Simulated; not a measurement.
**HfO2: relaxation and properties**

This session takes HfO2 and sets out to relax cell and atoms.

Program: an electronic-structure code. Level of theory: DFT PBE, scalar-relativistic, plane waves, PAW. These are calculated values, not measurements.

## 1. The structure to begin with

The structure is orthorhombic, space group Pca2_1 (No. 29). The conventional cell has a = 5.219 Å, b = 5.005 Å, c = 5.033 Å, α = 90.00°, β = 90.00°, γ = 90.00°. Hf (site symmetry 1) has 7 O at 2.02 to 2.23 Å as nearest neighbours. O (site symmetry 1) has 3 Hf at 2.02 to 2.13 Å as nearest neighbours. O (site symmetry 1) is surrounded by 4 Hf at 2.11 to 2.23 Å.

Structure file:

```
Hf O
1.0
     5.21946    0.00000    0.00000
     0.00000    5.00476    0.00000
     0.00000    0.00000    5.03269
Hf O
4 8
Direct
  0.03301 0.26748 0.24144
  0.46699 0.26748 0.74144
  0.53301 0.73252 0.24144
  0.96699 0.73252 0.74144
  0.36787 0.07135 0.37927
  0.13213 0.07135 0.87927
  0.73395 0.46012 0.49229
  0.76605 0.46012 0.99229
  0.26605 0.53988 0.99229
  0.23395 0.53988 0.49229
  0.86787 0.92865 0.37927
  0.63213 0.92865 0.87927
```

Source of the structure: the Materials Project (structure only).

## 2. A first look at the start

File input.yaml:

```yaml
crystal:
  lattice:
    - [5.21946336, 0.0, 0.0]
    - [0.0, 5.00476369, 0.0]
    - [0.0, 0.0, 5.03268505]
  atoms:
    - { symbol: Hf, position: [0.033006, 0.26747918, 0.24144035] }
    - { symbol: Hf, position: [0.466994, 0.26747918, 0.74144035] }
    - { symbol: Hf, position: [0.533006, 0.73252082, 0.24144035] }
    - { symbol: Hf, position: [0.966994, 0.73252082, 0.74144035] }
    - { symbol: O, position: [0.36787255, 0.0713546, 0.37926726] }
    - { symbol: O, position: [0.13212745, 0.0713546, 0.87926726] }
    - { symbol: O, position: [0.73394852, 0.46011695, 0.49229239] }
    - { symbol: O, position: [0.76605148, 0.46011695, 0.99229239] }
    - { symbol: O, position: [0.26605148, 0.53988305, 0.99229239] }
    - { symbol: O, position: [0.23394852, 0.53988305, 0.49229239] }
    - { symbol: O, position: [0.86787255, 0.9286454, 0.37926726] }
    - { symbol: O, position: [0.63212745, 0.9286454, 0.87926726] }
basis:
  ecutwfc: 420
kpoints:
  mp_grid: { grid: [4, 4, 4] }
hamiltonian:
  xc: pbe
scf:
  occupations: { method: gaussian, width: 0.1 }
output:
  forces: true
  stress: true
  eigenvalues: true
```

Command:

```bash
> dft run input.yaml --threads 4 --pin off --max-ram 10240MiB --backend cpu --events-out ev --progress --plain --runs-dir out
```

What it wrote (excerpt; [...] marks lines left out):

```text
Warning: RAYON_NUM_THREADS=4 ignored (pool sized by the plan → 4); use --threads N
[...]
Pseudopotentials: kind: paw
Pseudopotential: Hf, paw, valence charge 26, recommended cutoff 420 eV (normal), Hf.paw
Pseudopotential: O, paw, valence charge 6, recommended cutoff 420 eV (normal), O.paw
Functional definition: PBE
[...]
Crystal: 12 atoms, lattice volume = 131.465 Å³
Basis set: ecut = 420 eV, 2577 PW (Γ), exchange–correlation on 72×72×72 points (8 copies of the dense FFT grid, shifted against one another)
Bands: 92, of which v1, the nominal top of the filled ones, is band 76 counted from 1 (75 counted from 0)
Symmetry: 4 space group operations
Space group: Pca21 (ITA 29), of the structure as read, at distance tolerance 5.1e-5 Å
[...]
E sigma→0 (E₀):  -67446.244988 eV
Fermi energy:    17.491627 eV
[...]
--- Forces (eV/Å), atoms counted from 1 ---
  atom   1  Hf    -0.05241129     0.02681909     0.08950374
  atom   2  Hf     0.05241129     0.02681909     0.08950374
  atom   3  Hf    -0.05241129    -0.02681909     0.08950374
  atom   4  Hf     0.05241129    -0.02681909     0.08950374
  atom   5  O      0.02976763     0.03399654    -0.01112874
  atom   6  O     -0.02976763     0.03399654    -0.01112874
  atom   7  O      0.03430188    -0.07908878    -0.07835615
  atom   8  O     -0.03430188    -0.07908878    -0.07835615
[...]
--- Stress (GPa, compression-positive) ---
        9.832358       0.000000       0.000000
        0.000000       9.929956       0.000000
        0.000000       0.000000       9.509220
  P = ⅓ Tr σ = 9.7572 GPa (97.572 kbar)
--- Band table (eV; the first three rows and the last of 27) ---
[...]
```

Wall time 8.6 s (4 threads of Arm Neoverse V1, shared host); peak memory 0.65 GiB.

The probe gives pressure 9.8 GPa, largest force 0.12 eV/Å, gap on this mesh 4.51 eV. Stress or forces are large, so a loose relaxation on a coarse mesh comes first.

(Part 1 of 3 ends here.)
